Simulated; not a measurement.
# TiAl: how the settings move a single-point run

How sensitive is a single-point run of TiAl to its settings? A reference run comes first, then one run with altered input.

Computed with an electronic-structure code (reference: DFT, PBEsol, all-electron LAPW, scalar-relativistic, unless a step's input says otherwise).

## (1) Starting point

It takes space group P4/mmm (No. 123, tetragonal). The conventional cell has a = 2.837 Å, b = 2.837 Å, c = 4.059 Å, α = 90.00°, β = 90.00°, γ = 90.00°. Ti (site symmetry 4/mmm) has 4 Ti at 2.84 Å and 8 Al at 2.85 Å in its first shell of neighbours. Around Al (site symmetry 4/mmm) lie 4 Al at 2.84 Å and 8 Ti at 2.85 Å.

Structure file:

```xyz
2
Lattice="2.8373 0.0000 0.0000 0.0000 2.8373 0.0000 0.0000 0.0000 4.0591" Properties=species:S:1:pos:R:3 pbc="T T T"
Ti    0.0000    0.0000    0.0000
Al    1.4186    1.4186    2.0295
```

## (2) Baseline

Contents of input.yaml:

```yaml
crystal:
  lattice:
    - [2.8373, 0.0, 0.0]
    - [0.0, 2.8373, 0.0]
    - [0.0, 0.0, 4.0591]
  atoms:
    - { symbol: Ti, position: [0.0, 0.0, 0.0] }
    - { symbol: Al, position: [0.5, 0.5, 0.5] }
kpoints:
  mp_grid: { grid: [12, 12, 8] }
  band_path:
    path:
      - [0.0, 0.0, 0.0]
      - [0.0, 0.5, 0.0]
      - [0.5, 0.5, 0.0]
      - [0.0, 0.0, 0.0]
      - [0.0, 0.0, 0.5]
      - [0.0, 0.5, 0.5]
      - [0.5, 0.5, 0.5]
      - [0.0, 0.0, 0.5]
      - [0.0, 0.5, 0.0]
    npoints: 5
scf:
  occupations: { method: fermi_dirac, width: 0.05 }
hamiltonian:
  xc: pbesol
  pseudopotentials: { kind: all_electron, lapw: { basis_error: 0.001 } }
output:
  forces: true
  stress: true
  eigenvalues: true
```

Launch:

```
$ dft run input.yaml --threads 1 --pin off --max-ram 2048MiB --backend cpu --events-out ev --progress --plain --runs-dir out
```

From the output:

```text
[...]
Basis set: ecut = 229.53910525074338 eV, 255 PW (Γ), exchange–correlation at level 2
[...]
k-points: 140 of 1152
[...]
SCF iter   1: F=—  HF=-29803.161754 eV  |F-HF|=—  |Δ(HF+E_count)|=         —  Δρ=2.03e-2  dr2=1.65e-1  ethr=7.14e-4  ⟨swp⟩=2.8  Hψ=15989  notcnv=0
preconditioner: auto → none  [metal: Δε(μ)=0.013 eV  Ē_g=5.466 eV  σ=0.050 eV  W_gap=0.06  n_scr=6 (ndim 8)  ℏωp=17.2 eV  f_vac=0.000  D(μ)=1.38/eV (n_scr^D=14)  sad-step TF]
SCF iter   2: F=—  HF=-29803.043246 eV  |F-HF|=—  |Δ(HF+E_count)|=   1.19e-1  Δρ=1.49e-2  dr2=2.17e-1  ethr=7.14e-4  ⟨swp⟩=2.6  Hψ=7170  notcnv=0  defer=1
[...]
SCF iter   6: F=—  HF=-29802.969353 eV  |F-HF|=—  |Δ(HF+E_count)|=   3.75e-5  Δρ=4.47e-5  dr2=9.25e-7  ethr=1.32e-7  ⟨swp⟩=2.6  Hψ=6525  notcnv=0
SCF iter   7: F=-29802.969353 eV  HF=-29802.969353 eV  |F-HF|=3.22e-8  |Δ(HF+E_count)|=   1.64e-8  Δρ=7.40e-6  dr2=3.75e-8  ethr=4.02e-9  ⟨swp⟩=2.0  Hψ=6425  notcnv=0
[...]
SCF converged after 7 iterations
Free energy (F): -29802.969353 eV
[...]
E sigma→0 (E₀):  -29802.962366 eV
[...]
Fermi energy:    11.941193 eV
[...]
  P = ⅓ Tr σ = -3.9774 GPa (-39.774 kbar)
[...]
```

Wall time 22 s (1 thread of Arm Neoverse V1, shared host); peak memory 0.43 GiB.

## (3) Changing settings: n_extra_bands 16

input.yaml: that of step 2 with these lines changed.

```diff
@@ -24,2 +24,3 @@
   occupations: { method: fermi_dirac, width: 0.05 }
+  n_extra_bands: 16
 hamiltonian:
```

Launch:

```
$ dft run input.yaml --threads 1 --pin off --max-ram 2048MiB --backend cpu --events-out ev --progress --plain --runs-dir out
```

Log:

```text
LAPW: plane waves up to 7.762 Å⁻¹, error target 1.0e-3 eV per atom; small_component_spin mean_spin; Al in spheres of 1.419 Å, 11 of its electrons in bands, Dirac shells []; Ti in spheres of 1.419 Å, 12 of its electrons in bands, Dirac shells []
scf.n_extra_bands = 16 over 12 filled bands (N_el = 23.0): the run solves 28 bands
Engine: dft
Pseudopotentials: kind: all_electron
Pseudopotential: Ti, LAPW, valence charge 12, Koelling and Harmon's equation, gaussian nucleus
Pseudopotential: Al, LAPW, valence charge 11, Koelling and Harmon's equation, gaussian nucleus
Functional definition: PBEsol
  exchange = pbesol_x
  correlation = pbesol_c
Crystal: 2 atoms, lattice volume = 32.677 Å³
Basis set: ecut = 229.53910525074338 eV, 255 PW (Γ), exchange–correlation at level 2
Bands: 28, of which v1, the nominal top of the filled ones, is band 12 counted from 1 (11 counted from 0)
Symmetry: 16 space group operations
Space group: P4/mmm (ITA 123), of the structure as read, at distance tolerance 3.2e-5 Å
k-points: 140 of 1152
Non-local potential: Ti, projectors of the file, none
Non-local potential: Al, projectors of the file, none
Initial density: superposition of atomic densities (chi_scale 0.1, normalization cell, long waves kept (reshape's long-wave potential 0.00 eV rms))
Initial wavefunctions: plane waves of lowest kinetic energy (no species holds an atomic orbital)
Functional: x = pbesol(κ = 0.804, μ = 0.12345679012345678), c = pbesol(β = 0.046)
iter 1 solved again at ethr=7.16e-4 eV; its pass at ethr=1.00e-1 eV (dr2=1.65e-1 eV) is discarded
SCF iter   1: F=—  HF=-29803.161826 eV  |F-HF|=—  |Δ(HF+E_count)|=         —  Δρ=2.03e-2  dr2=1.65e-1  ethr=7.16e-4  ⟨swp⟩=2.9  Hψ=27186  notcnv=0
preconditioner: auto → none  [metal: Δε(μ)=0.013 eV  Ē_g=15.082 eV  σ=0.050 eV  W_gap=0.06  n_scr=6 (ndim 8)  ℏωp=17.2 eV  f_vac=0.000  D(μ)=1.38/eV (n_scr^D=14)  sad-step TF]
SCF iter   2: F=—  HF=-29803.043330 eV  |F-HF|=—  |Δ(HF+E_count)|=   1.18e-1  Δρ=1.49e-2  dr2=2.17e-1  ethr=7.16e-4  ⟨swp⟩=2.0  Hψ=11889  notcnv=0  defer=1
SCF iter   3: F=—  HF=-29803.013929 eV  |F-HF|=—  |Δ(HF+E_count)|=   2.94e-2  Δρ=1.19e-2  dr2=1.08e-1  ethr=7.16e-4  ⟨swp⟩=3.0  Hψ=12879  notcnv=0
iter 4 solved again at ethr=1.22e-5 eV; its pass at ethr=4.70e-4 eV (dr2=2.80e-3 eV) is discarded
SCF iter   4: F=—  HF=-29802.969702 eV  |F-HF|=—  |Δ(HF+E_count)|=   4.42e-2  Δρ=2.83e-3  dr2=2.80e-3  ethr=1.22e-5  ⟨swp⟩=2.0  Hψ=17668  notcnv=0
SCF iter   5: F=—  HF=-29802.969402 eV  |F-HF|=—  |Δ(HF+E_count)|=         —  Δρ=2.15e-4  dr2=2.87e-5  ethr=1.22e-5  ⟨swp⟩=2.0  Hψ=9624  notcnv=0
the basis was enlarged: its passes take 446.0 KiB over the memory plan, 1 of 1 planned eigensolver slots
SCF iter   6: F=—  HF=-29802.969363 eV  |F-HF|=—  |Δ(HF+E_count)|=   3.88e-5  Δρ=4.66e-5  dr2=9.91e-7  ethr=1.25e-7  ⟨swp⟩=2.0  Hψ=9624  notcnv=0
SCF iter   7: F=-29802.969363 eV  HF=-29802.969363 eV  |F-HF|=2.19e-8  |Δ(HF+E_count)|=   1.94e-8  Δρ=6.61e-6  dr2=3.01e-8  ethr=4.31e-9  ⟨swp⟩=2.0  Hψ=9624  notcnv=0
SCF 1 converged in 7 iterations: F = -29802.969363 eV  dr2 = 3.01e-8
NSCF: frozen V_eff on 41 k-points
SCF converged after 7 iterations
Free energy (F): -29802.969363 eV
Harris-Foulkes:  -29802.969363 eV  (|F-HF|=2.19e-8)
Internal energy: -29802.955391 eV  (E = F + TS)
E sigma→0 (E₀):  -29802.962377 eV
Entropy (-TS):   -0.013973 eV (-6.986 meV/atom)
Fermi energy:    11.941169 eV
--- Per-component energies (eV) ---
  E_band       = -639.991487
  E_kinetic    = 30033.338222
  E_xc         = -1616.115335
  E_electrostatic = -58220.178278  (all electrons and nuclei)
  E_smearing   = -0.013973  (= −TS)
  E_closure    = 0.000000  (closes the sum)
  E_atoms      = -29790.843840  (free atoms, spherical and without spin; not in F)
  Σ components = -29802.969363   (vs F -29802.969363, Δ=0.00e0)
  Basis errors (estimates in eV, not in F): energy 9.4e-5 per atom: plane waves 5.2e-5 (2.6e-5 summed), levels above the bands 5.2e-204, relativity 7.0e-9, radial functions 4.2e-5, core shells 4.4e-8; eigenvalues (radial functions only) 3.4e-5; not estimated: angular momenta, meshes, grids; target (lapw.basis_error) 1.0e-3; muffin-tin radii Al 1.419 Å, Ti 1.419 Å
--- Forces (eV/Å), atoms counted from 1 ---
  atom   1  Ti     0.00000000    -0.00000000     0.00000000
  atom   2  Al    -0.00000000    -0.00000000     0.00000000
  max |Σ_I F_I| component: 2.22e-31 eV/Å
--- Stress (GPa, compression-positive) ---
       -4.162702       0.000000       0.000000
        0.000000      -4.162702       0.000000
        0.000000       0.000000      -3.606735
  P = ⅓ Tr σ = -3.9774 GPa (-39.774 kbar)
--- Band table (eV; the first three rows and the last of 140) ---
  k-point 0: bands = ["-90.1144", "-51.7958", "-51.7958", "-51.7616", "-44.4410", "-20.9401", "-20.5159", "-20.5159", "2.9669", "10.1024", "11.1177", "11.6685", "14.0749", "14.0749", "15.1757", "18.1575", "20.1760", "20.1760", "21.0527", "25.9925", "28.2985", "29.5753", "29.5753", "30.9328", "31.4322", "31.4322", "34.4712", "34.7211"]
  k-point 1: bands = ["-90.1144", "-51.7958", "-51.7958", "-51.7616", "-44.4409", "-20.9427", "-20.5158", "-20.5158", "3.1109", "9.5042", "11.1420", "11.9397", "14.0154", "14.0154", "15.1778", "18.6384", "20.4113", "20.4113", "20.8496", "25.8959", "28.4191", "28.4191", "28.5918", "30.6183", "32.6990", "32.6990", "34.3964", "34.9267"]
  k-point 2: bands = ["-90.1144", "-51.7958", "-51.7958", "-51.7617", "-44.4406", "-20.9491", "-20.5156", "-20.5156", "3.5212", "8.3677", "11.2021", "12.2953", "13.8805", "13.8805", "15.1828", "19.7885", "20.4066", "21.0590", "21.0590", "25.7402", "26.7913", "26.7913", "29.2300", "30.1049", "32.5025", "34.2242", "34.6487", "34.6487"]
  k-point 139: bands = ["-90.1123", "-51.8079", "-51.8079", "-51.7594", "-44.3302", "-20.9111", "-20.9111", "-20.8437", "9.4365", "9.6895", "9.6895", "13.6529", "14.0587", "14.6604", "16.0587", "16.0587", "16.1200", "16.9873", "16.9873", "20.1705", "23.4022", "29.9942", "29.9942", "30.7664", "31.5657", "35.0059", "35.0059", "37.7837"]
```

Wall time 37 s (1 thread of Arm Neoverse V1, shared host); peak memory 0.49 GiB.

Same state: the changed band count leaves the energy within 0.5 meV/atom. Cost: 37 s against 22 s.

## (4) Comparison

```
                run     ending  energy change  pressure (GPa)  gap (eV)  force (eV/Å)  cycles  time
          reference  converged              0            -4.0      0.00          0.00       7  22 s
1: n_extra_bands 16  converged   0.0 meV/atom            -4.0      0.00          0.00       7  37 s
```

Residual by cycle in the longest SCF loop of each run; runs are numbered as in the table. The quantity is the density residual dr2, in eV.

```
cycle  reference   run 1
    1      0.165   0.165
    2      0.217   0.217
    3      0.108   0.108
    4     0.0028  0.0028
    5     3.0e-5  2.9e-5
    6     9.3e-7  9.9e-7
    7     3.7e-8  3.0e-8
```

Same state: the changed band count leaves the energy within 0.5 meV/atom. Cost: 37 s against 22 s.
